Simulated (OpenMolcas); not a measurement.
**Re⁴⁺ among point charges: CASSCF and CASPT2 levels and susceptibility**

How does a field of 8 point charges split the states of Re⁴⁺, and what χT follows?

Method: state-averaged CASSCF and CASPT2, spin-orbit coupling by RASSI with atomic mean-field integrals. Code: OpenMolcas 26.06.

## 1. The atom as given

| Property | Result |
| --- | --- |
| Species | Re⁴⁺ (rhenium, Z = 75, 71 electrons) |
| Basis | ANO-RCC-VDZP [7s6p4d2f1g], 68 functions |
| Scalar Hamiltonian | DKH2, point nucleus |
| Inactive shells | 1s 2s 2p 3s 3p 3d 4s 4p 4d 4f 5s 5p |
| Active space | 3 electrons in 5 orbitals (5d) |
| Some configurations of this space | 5d3 |
| Orbitals | optimised for each spin and parity, averaged over all roots |

Outer shells as boxes (Hund's rule):

5d3
```
5d [↑ ][↑ ][↑ ][  ][  ]
```

The ion sits among 8 point charges of -1.2 e arranged as a cube (Oh), 2.12 Å from the ion.

The work runs as a chain of OpenMolcas steps in one folder; each step below is one input file. Labels, J, g values, rates, χT and fits are worked out afterwards by a script from the matrices that RASSI stores. The input lists half of the charges; inversion (Group=XYZ) makes the rest.

## 2. Basis and integrals

Contents of a.inp:

```
&GATEWAY
Coord
1

Re 0.0 0.0 0.0
Basis=ANO-RCC-VDZP
Group=XYZ
NoMove
AngMom=0.0 0.0 0.0
AMFI
XField
4 Angstrom 0
1.223983 1.223983 1.223983 -1.200000
1.223983 1.223983 -1.223983 -1.200000
1.223983 -1.223983 1.223983 -1.200000
1.223983 -1.223983 -1.223983 -1.200000
&SEWARD
```

Command:

```console
OMP_NUM_THREADS=1 MOLCAS_MEM=1689 MOLCAS_PROJECT=a pymolcas a.inp > a.log
```

Log:

```text
Basis set label: RE.ANO-RCC...7S6P4D2F1G.

      Electronic valence basis set:
      ------------------
      Associated Effective Charge  75.000000 au
      Associated Actual Charge     75.000000 au
      Nuclear Model: Point charge

      Shell  nPrim  nBasis  Cartesian Spherical Contaminant
         s      24       7        X
         p      21       6        X
         d      15       4                 X
         f      11       2                 X
         g       4       1                 X
                  Relativistic Douglas-Kroll-Hess integrals:
                    - DKH order of Hamiltonian: 2
                    - DKH order of Properties : 0
                  Atomic mean-field integrals
```

## 3. Reference wave functions, quartets of even parity, 10 roots

Contents of a.inp:

```
&RASSCF
FileOrb=start.orb
Symmetry=1
Spin=4
nActEl=3 0 0
Inactive=15 19
Ras2=5 0
CIRoot=10 10 1
SDav=10
CIMx=300
Iter=120 100
PrWF=0.3
OrbListing=Nothing
MaxOrb=0
>>> COPY $Project.JobIph JOB001
```

start.orb holds the contracted functions of the basis, ordered by shell, or the orbitals of the step before.

Log (excerpt; [...] marks lines left out):

```text
[...]
      Number of active orbitals                  5
[...]
      Spin quantum number                      1.5
[...]
      Active orbitals                            5   0
[...]
      Number of CSFs                            10
      Number of root(s) required                10
[...]
      Convergence after  9 iterations
[...]
      Natural orbitals and occupation numbers for root  1
      sym 1:   0.019576   1.000000   0.980424   0.019576   0.980424
      Natural orbitals and occupation numbers for root  2
      sym 1:   0.024333   1.000000   0.024333   0.975667   0.975667
      Natural orbitals and occupation numbers for root  3
      sym 1:   0.915235   0.084765   1.000000   0.084765   0.915235
::    RASSCF root number  1 Total energy: -16682.94676871
::    RASSCF root number  2 Total energy: -16682.94676871
::    RASSCF root number  3 Total energy: -16682.94676871
[...]
::    RASSCF root number  7 Total energy: -16682.89789382
::    RASSCF root number  8 Total energy: -16682.87182158
::    RASSCF root number  9 Total energy: -16682.87182158
::    RASSCF root number 10 Total energy: -16682.87182158
```

## 4. Reference wave functions, doublets of even parity, 40 roots

Contents of a.inp:

```
&RASSCF
FileOrb=start.orb
Symmetry=1
Spin=2
nActEl=3 0 0
Inactive=15 19
Ras2=5 0
CIRoot=40 40 1
SDav=40
CIMx=300
Iter=120 100
PrWF=0.3
OrbListing=Nothing
MaxOrb=0
>>> COPY $Project.JobIph JOB002
```

Log (excerpt; [...] marks lines left out):

```text
[...]
      Number of active orbitals                  5
[...]
      Spin quantum number                      0.5
[...]
      Active orbitals                            5   0
[...]
      Number of CSFs                            40
      Number of root(s) required                40
[...]
      Convergence after  7 iterations
[...]
      Natural orbitals and occupation numbers for root  1
      sym 1:   0.058817   0.033782   1.851228   0.987023   0.069150
      Natural orbitals and occupation numbers for root  2
      sym 1:   0.049015   0.074051   1.851228   0.987023   0.038683
      Natural orbitals and occupation numbers for root  3
      sym 1:   0.572338   0.212303   1.137417   0.351240   0.726702
::    RASSCF root number  1 Total energy: -16682.90171650
::    RASSCF root number  2 Total energy: -16682.90171650
::    RASSCF root number  3 Total energy: -16682.88132245
[...]
::    RASSCF root number 27 Total energy: -16682.82663184
::    RASSCF root number 28 Total energy: -16682.82663184
::    RASSCF root number 29 Total energy: -16682.79667522
::    RASSCF root number 30 Total energy: -16682.79667522
```

## 5. State interaction with spin-orbit coupling

Contents of a.inp:

```
&RASSI
NrOfJobIphs=2 10 40
1 2 3 4 5 6 7 8 9 10
1 2 3 4 5 6 7 8 9 10 11 12 13 14 15 16 17 18 19 20 21 22 23 24 25 26 27
28 29 30 31 32 33 34 35 36 37 38 39 40
IphNames
JOB001
JOB002
EJob
SpinOrbit
DIPRint=1.0
SOCoupling=1000.0
Subsets=2
Property=9
'ANGMOM' 1 'ANGMOM' 2 'ANGMOM' 3 'MLTPL  1' 1 'MLTPL  1' 2 'MLTPL  1' 3
'AMFI' 1 'AMFI' 2 'AMFI' 3
SOProperty=3
'ANGMOM' 1 'ANGMOM' 2 'ANGMOM' 3
```

Log:

```text
SPIN-FREE ENERGIES:
  (Shifted by EMIN (a.u.) =     -16682.9467687079)

 SF State       Relative EMIN(au)   Rel lowest level(eV)    D:o, cm**(-1)      L_eff

     1             0.0000000000        0.0000000000              0.0000         3.0
     2             0.0000000000        0.0000000000              0.0000         3.0
     3             0.0000000000        0.0000000000              0.0000         3.0
     4             0.0224096730        0.6097982683           4918.3547         3.0
     5             0.0224096730        0.6097982683           4918.3547         3.0
     6             0.0224096730        0.6097982683           4918.3547         3.0
    11             0.0450522122        1.2259331465           9887.8177         4.0
    12             0.0450522122        1.2259331465           9887.8177         4.0
     7             0.0488748841        1.3299533495          10726.7972         3.0
    13             0.0654462563        1.7808833577          14363.7930         3.9
    14             0.0654462563        1.7808833577          14363.7930         3.9
    15             0.0654462563        1.7808833577          14363.7930         3.9
    16             0.0657033123        1.7878782074          14420.2102         4.4
    17             0.0657033123        1.7878782074          14420.2102         4.4
    18             0.0657033123        1.7878782074          14420.2102         4.4
    10             0.0749471287        2.0394152683          16448.9935         1.1
     9             0.0749471287        2.0394152683          16448.9935         1.1
     8             0.0749471287        2.0394152683          16448.9935         1.1
    19             0.0831232577        2.2618990717          18243.4463         2.8
    20             0.0831232577        2.2618990717          18243.4463         2.8
    21             0.0831232577        2.2618990717          18243.4463         2.8
    22             0.0840756516        2.2878150309          18452.4727         4.0
    23             0.0940689856        2.5597475021          20645.7559         4.4
    24             0.0940689856        2.5597475021          20645.7559         4.4
    25             0.0940689856        2.5597475021          20645.7559         4.4
    26             0.0983107432        2.6751716053          21576.7141         4.6
    27             0.0983107432        2.6751716053          21576.7141         4.6
    28             0.0983107432        2.6751716053          21576.7141         4.6
    29             0.1058336929        2.8798814960          23227.8107         4.2
    30             0.1058336929        2.8798814960          23227.8107         4.2
    31             0.1160021500        3.1565793088          25459.5291         3.1
    32             0.1160021500        3.1565793088          25459.5291         3.1
    33             0.1160021500        3.1565793088          25459.5291         3.1
    34             0.1182684434        3.2182482941          25956.9230         4.2
    35             0.1182684434        3.2182482941          25956.9230         4.2
    36             0.1182684434        3.2182482941          25956.9230         4.2
    37             0.1201368649        3.2690906331          26366.9941         3.3
    38             0.1201368649        3.2690906331          26366.9941         3.3
    39             0.1500934864        4.0842518315          32941.7126         3.0
    40             0.1500934864        4.0842518315          32941.7126         3.0
Eigenvalues of complex Hamiltonian:
   -----------------------------------
  (Shifted by EMIN (a.u.) =     -16682.9467687079)

 SO State       Relative EMIN(au)   Rel lowest level(eV)    D:o, cm**(-1)     J-value

     1            -0.0412101644        0.0000000001              0.0000         1.4
     2            -0.0412101644        0.0000000001              0.0000         1.5
     3            -0.0412101644        0.0000000000              0.0000         1.3
     4            -0.0412101644        0.0000000000              0.0000         1.3
     5            -0.0215097064        0.5360767718           4323.7508         2.0
     6            -0.0215097064        0.5360767718           4323.7508         2.0
     7            -0.0105944628        0.8330956818           6719.3698         2.2
     8            -0.0105944628        0.8330956818           6719.3698         2.2
     9            -0.0105944628        0.8330956817           6719.3698         2.2
    10            -0.0105944628        0.8330956817           6719.3698         2.2
    11             0.0073171808        1.3204963346          10650.5212         2.8
    12             0.0073171808        1.3204963347          10650.5212         2.7
    13             0.0073171808        1.3204963347          10650.5212         2.7
    14             0.0073171808        1.3204963346          10650.5212         2.8
    15             0.0078724830        1.3356068778          10772.3960         3.1
    16             0.0078724830        1.3356068778          10772.3960         3.1
    17             0.0099148567        1.3911826953          11220.6452         2.7
    18             0.0099148567        1.3911826953          11220.6452         2.7
    19             0.0187262953        1.6309541541          13154.5324         3.2
    20             0.0187262953        1.6309541541          13154.5324         2.9
    21             0.0187262953        1.6309541541          13154.5324         3.2
    22             0.0187262953        1.6309541541          13154.5324         2.9
    23             0.0196072390        1.6549258546          13347.8772         3.3
    24             0.0196072390        1.6549258546          13347.8772         3.3
    25             0.0333649192        2.0292914036          16367.3390         3.0
    26             0.0333649192        2.0292914036          16367.3390         3.0
    27             0.0333649192        2.0292914035          16367.3390         3.2
    28             0.0333649192        2.0292914035          16367.3390         3.2
    29             0.0390301965        2.1834514519          17610.7236         2.7
    30             0.0390301965        2.1834514519          17610.7236         2.5
    31             0.0390301965        2.1834514519          17610.7236         2.4
    32             0.0390301965        2.1834514519          17610.7236         2.7
    33             0.0423249897        2.2731073423          18333.8471         1.3
    34             0.0423249897        2.2731073423          18333.8471         1.3
    35             0.0536271613        2.5806550997          20814.3871         3.2
    36             0.0536271613        2.5806550997          20814.3871         3.2
    37             0.0536271613        2.5806550998          20814.3871         2.8
    38             0.0536271613        2.5806550998          20814.3871         2.8
    39             0.0569892149        2.6721412397          21552.2726         2.8
    40             0.0569892149        2.6721412397          21552.2726         2.8
    41             0.0594126450        2.7380861326          22084.1540         3.3
Weights of the five most important spin-orbit-free states for each spin-orbit state.

 SO State  Total energy (au)           Spin-free states, spin, and weights
 -------------------------------------------------------------------------------------------------------
    1        -0.041210       3 1.5  0.2336    1 1.5  0.2055    2 1.5  0.1892    4 1.5  0.0874    6 1.5  0.0686
    2        -0.041210       3 1.5  0.2553    1 1.5  0.2016    2 1.5  0.1713    4 1.5  0.0822    6 1.5  0.0710
    3        -0.041210       2 1.5  0.2391    1 1.5  0.2083    3 1.5  0.1809    5 1.5  0.0814    6 1.5  0.0702
    4        -0.041210       2 1.5  0.2382    1 1.5  0.2223    3 1.5  0.1679    5 1.5  0.0879    6 1.5  0.0702
    5        -0.021510       2 1.5  0.2871    3 1.5  0.2871    1 1.5  0.2871    5 1.5  0.0351    6 1.5  0.0351
    6        -0.021510       2 1.5  0.2871    3 1.5  0.2871    1 1.5  0.2871    5 1.5  0.0351    6 1.5  0.0351
    7        -0.010594       1 1.5  0.2052    6 1.5  0.1977    3 1.5  0.1894    2 1.5  0.1318    5 1.5  0.1128
    8        -0.010594       1 1.5  0.2073    6 1.5  0.1974    3 1.5  0.1863    2 1.5  0.1328    5 1.5  0.1129
    9        -0.010594       2 1.5  0.2186    4 1.5  0.1884    3 1.5  0.1618    1 1.5  0.1460    5 1.5  0.1314
   10        -0.010594       2 1.5  0.2186    4 1.5  0.1879    3 1.5  0.1643    1 1.5  0.1434    5 1.5  0.1318
   11         0.007317       3 1.5  0.1701    1 1.5  0.1525    2 1.5  0.1362    6 1.5  0.1228    7 1.5  0.1180
   12         0.007317       2 1.5  0.1637    3 1.5  0.1490    1 1.5  0.1460    7 1.5  0.1180    5 1.5  0.1060
```

Time for these steps: 11 s (1 thread, shared host).

Spin-free states, with their symmetry labels:

```
state  degeneracy  E (cm-1)  free-ion L (%)
  4T1           3         0          F (98)
  4T2           3      4918         F (100)
   2E           2      9888          G (54)
  4A2           1     10727         F (100)
  2T2           3     14364          G (79)
  2T1           3     14420          G (64)
  4T1           3     16449          P (98)
  2T1           3     18243          P (66)
  2A1           1     18452         G (100)
  2T2           3     20646          H (65)
  2T1           3     21577          H (74)
   2E           2     23228          H (63)
  2T2           3     25460          D (70)
  2T1           3     25957          H (60)
   2E           2     26367          D (49)
  2T2           3     32942          F (94)
  2T1           3     34171          F (88)
  2A2           1     34750         F (100)
  2T2           3     51882          D (94)
   2E           2     51977          D (99)
```

With spin-orbit coupling:

| E (cm-1) | Degeneracy | Label | 2S+1 | g |
| --- | --- | --- | --- | --- |
| 0.0 | 4 | Γ8 | 4 |  |
| 4324 | 2 | Γ7 | 4 | 1.95 1.95 1.95 |
| 6719 | 4 | Γ8 | 4 |  |
| 10651 | 4 | Γ8 | 4 |  |
| 10772 | 2 | Γ6 | 4 | 0.99 0.99 0.99 |
| 11221 | 2 | Γ7 | 4 | 3.67 3.67 3.67 |
| 13155 | 4 | Γ8 | 2 |  |
| 13348 | 2 | Γ6 | 4 | 0.76 0.76 0.76 |
| 16367 | 4 | Γ8 | 2 |  |
| 17611 | 4 | Γ8 | 4 |  |
| 18334 | 2 | Γ6 | 4 | 2.18 2.18 2.18 |
| 20814 | 4 | Γ8 | 4 |  |
| 21552 | 2 | Γ7 | 2 | 2.58 2.58 2.58 |
| 22084 | 2 | Γ6 | 2 | 0.29 0.29 0.29 |
| 23193 | 4 | Γ8 | 2 |  |
| 25329 | 2 | Γ6 | 2 | 1.23 1.23 1.23 |
| 25695 | 2 | Γ7 | 4 | 2.52 2.52 2.52 |
| 25723 | 4 | Γ8 | 4 |  |
| 26624 | 4 | Γ8 | 2 |  |
| 29435 | 4 | Γ8 | 2 |  |
| 29731 | 2 | Γ6 | 2 | 1.24 1.24 1.24 |
| 30814 | 4 | Γ8 | 2 |  |
| 31478 | 2 | Γ6 | 2 | 3.33 3.33 3.33 |
| 32030 | 2 | Γ7 | 2 | 3.38 3.38 3.38 |

Principal g values are given for doublets only; a zero marks a field direction without first-order Zeeman splitting.

Powder χT (cm³ K/mol): 0.10 at 2 K, 0.10 at 5 K, 0.10 at 10 K, 0.10 at 20 K, 0.10 at 50 K, 0.11 at 100 K, 0.11 at 150 K, 0.12 at 200 K, 0.12 at 250 K, 0.13 at 300 K.

A ligand-field fit to the states below 45000 cm-1 gives 10Dq = -5919 cm-1, B = 818 cm-1 and C = 3354 cm-1 (C/B = 4.10), with a deviation of 85 cm-1.

Orbitals of the lowest block (energies include the constant potential of the surroundings):

```
shell     space  energy (hartree)  mean occupation  ⟨r²⟩ (bohr²)
   1s  inactive        -2642.1479            2.000      0.000416
   2s  inactive         -463.0550            2.000       0.00679
   2p  inactive         -405.7030            6.000       0.00563
   3s  inactive         -108.9655            2.000        0.0443
   3p  inactive          -91.6386            6.000        0.0450
   3d  inactive          -71.1339           10.000        0.0377
   4s  inactive          -23.3715            2.000         0.220
   4p  inactive          -17.5544            6.000         0.248
   4d  inactive           -9.9451           10.000         0.290
   4f  inactive           -1.4736           14.000         0.403
   5s  inactive           -2.9342            2.000          1.22
   5p  inactive           -1.3223            6.000          1.60
   5d      RAS2                              3.000          3.03
```

## 6. CASPT2: IPEA 0.25, imaginary shift 0.1 (closed shells correlated: 5s 5p)

Contents of a.inp:

```
>>> COPY JOB001 $Project.JobIph
&CASPT2
Multistate=10 1 2 3 4 5 6 7 8 9 10
NoMult
Frozen=14 16
IPEA=0.25
Imaginary=0.1
MaxIter=60
WThr=0.0 0.3 0.05
PrWF=0.5
NoMix
>>> COPY JOB002 $Project.JobIph
&CASPT2
Multistate=40 1 2 3 4 5 6 7 8 9 10 11 12 13 14 15 16 17 18 19 20 21 22
23 24 25 26 27 28 29 30 31 32 33 34 35 36 37 38 39 40
NoMult
Frozen=14 16
IPEA=0.25
Imaginary=0.1
MaxIter=60
WThr=0.0 0.3 0.05
PrWF=0.5
NoMix
```

Log (excerpt; [...] marks lines left out):

```text
[...]
      Active orbitals                            5   0
[...]
      E2 (Variational):          -0.1744876860
      Total energy:          -16683.1212563939
[...]
::    CASPT2 Root  1     Total energy: -16683.12125639
::    CASPT2 Root  2     Total energy: -16683.12128249
[...]
::    CASPT2 Root 27     Total energy: -16683.00838571
::    CASPT2 Root 28     Total energy: -16683.00855263
::    CASPT2 Root 29     Total energy: -16682.98547126
::    CASPT2 Root 30     Total energy: -16682.98546286
```

Time for this run: 5.9 s (1 thread, shared host).

SS-CASPT2: lowest energy less the reference's lowest, -0.1747 hartree; reference weights 0.959 to 0.972.

States without spin-orbit coupling:

```
state  degeneracy  E (cm-1)  free-ion L (%)
  4T1           3         0          F (98)
  4T2           3      5053         F (100)
   2E           2      9044          G (54)
  4A2           1     11086         F (100)
  2T2           3     13022          G (79)
  2T1           3     13389          G (64)
  4T1           3     14994          P (98)
  2T1           3     15522          P (66)
  2A1           1     17089         G (100)
  2T2           3     19411          H (65)
  2T1           3     20548          H (74)
   2E           2     21894          H (63)
  2T2           3     23429          D (70)
  2T1           3     24769          H (60)
   2E           2     24792          D (49)
  2T2           3     29845          F (94)
  2T1           3     31132          F (88)
  2A2           1     31596         F (100)
  2T2           3     47404          D (94)
   2E           2     47554          D (99)
```

With spin-orbit coupling:

| E (cm-1) | Degeneracy | Label | 2S+1 | g |
| --- | --- | --- | --- | --- |
| 0 | 4 | Γ8 | 4 |  |
| 4460 | 2 | Γ7 | 4 | 1.95 1.95 1.95 |
| 6880 | 4 | Γ8 | 4 |  |
| 10580 | 4 | Γ8 | 4 |  |
| 10820 | 2 | Γ6 | 4 | 1.28 1.28 1.28 |
| 11250 | 2 | Γ7 | 4 | 3.59 3.59 3.59 |
| 12710 | 4 | Γ8 | 2 |  |
| 13240 | 2 | Γ6 | 4 | 0.46 0.46 0.46 |
| 15790 | 4 | Γ8 | 4 |  |
| 16540 | 4 | Γ8 | 2 |  |
| 16590 | 2 | Γ6 | 4 | 2.08 2.08 2.08 |
| 20520 | 4 | Γ8 | 4 |  |
| 20620 | 2 | Γ7 | 2 | 2.65 2.65 2.65 |
| 21520 | 2 | Γ6 | 2 | 0.27 0.27 0.27 |
| 22680 | 4 | Γ8 | 2 |  |
| 23990 | 2 | Γ6 | 2 | 1.21 1.21 1.21 |
| 24380 | 2 | Γ7 | 4 | 2.52 2.52 2.52 |
| 24460 | 4 | Γ8 | 4 |  |
| 25870 | 4 | Γ8 | 2 |  |
| 28050 | 2 | Γ6 | 2 | 1.36 1.36 1.36 |
| 28160 | 4 | Γ8 | 2 |  |
| 29540 | 4 | Γ8 | 2 |  |
| 30620 | 2 | Γ6 | 2 | 3.28 3.28 3.28 |
| 30920 | 2 | Γ7 | 2 | 3.38 3.38 3.38 |

Powder χT (cm³ K/mol): 0.10 at 2 K, 0.10 at 5 K, 0.10 at 10 K, 0.10 at 20 K, 0.10 at 50 K, 0.11 at 100 K, 0.11 at 150 K, 0.12 at 200 K, 0.12 at 250 K, 0.13 at 300 K.

A ligand-field fit to the states below 45000 cm-1 gives 10Dq = -5996 cm-1, B = 707 cm-1 and C = 3124 cm-1 (C/B = 4.42), with a deviation of 381 cm-1.

## 7. The methods side by side

A. CASSCF
B. SS-CASPT2, IPEA 0.25, imaginary shift 0.1 (closed shells correlated: 5s 5p)

```
method  ground state  first state of that spin (cm-1)  first gap with spin-orbit (cm-1)  χT at 300 K
     A           4T1                         4T2 4918                            4323.8         0.13
     B           4T1                         4T2 5053                            4463.9         0.13
```

## 8. Outcome

| quantity | value |
| --- | --- |
| method | SS-CASPT2, IPEA 0.25, imaginary shift 0.1 (closed shells correlated: 5s 5p) |
| spin-free ground state | 4T1, 3-fold in its orbital part |
| first state of the same spin within the active space | 4T2 at 5050 cm⁻¹ |
| lowest level | 4-fold Γ8 |
| next level | 4463.9 cm⁻¹ |
| χT at 300 K | 0.13 cm³ K/mol |
| effective moment at 300 K | 1.01 μB |

Cost by method:

```
                                              method  time of its own steps  time with the reference
                                           A. CASSCF                   11 s                     11 s
B. SS-CASPT2, IPEA 0.25, imaginary shift 0.1, +5s 5p                  5.9 s                     17 s
```

Times are of one thread on a shared host.

The spin-free ground state (4T1) comes to 98 % from free-ion F terms and keeps the highest spin of the shell. χT at 300 K is 0.13, against 1.88 cm³ K/mol for the spin alone, so spin-orbit coupling lowers it. A ligand-field fit to the states below 45000 cm-1 gives 10Dq = -5996 cm-1, B = 707 cm-1 and C = 3124 cm-1 (C/B = 4.42), with a deviation of 381 cm-1. CASPT2 does not keep the components of a term degenerate, and the means are used. The field of point charges can differ much from that of real complexes. Point charges carry no covalency, so the field is a model and not that of real ligands.

Cost: of two timed runs behind this, the shorter took 5.9 s of wall time and the longer 11 s, on one thread (processor not recorded).
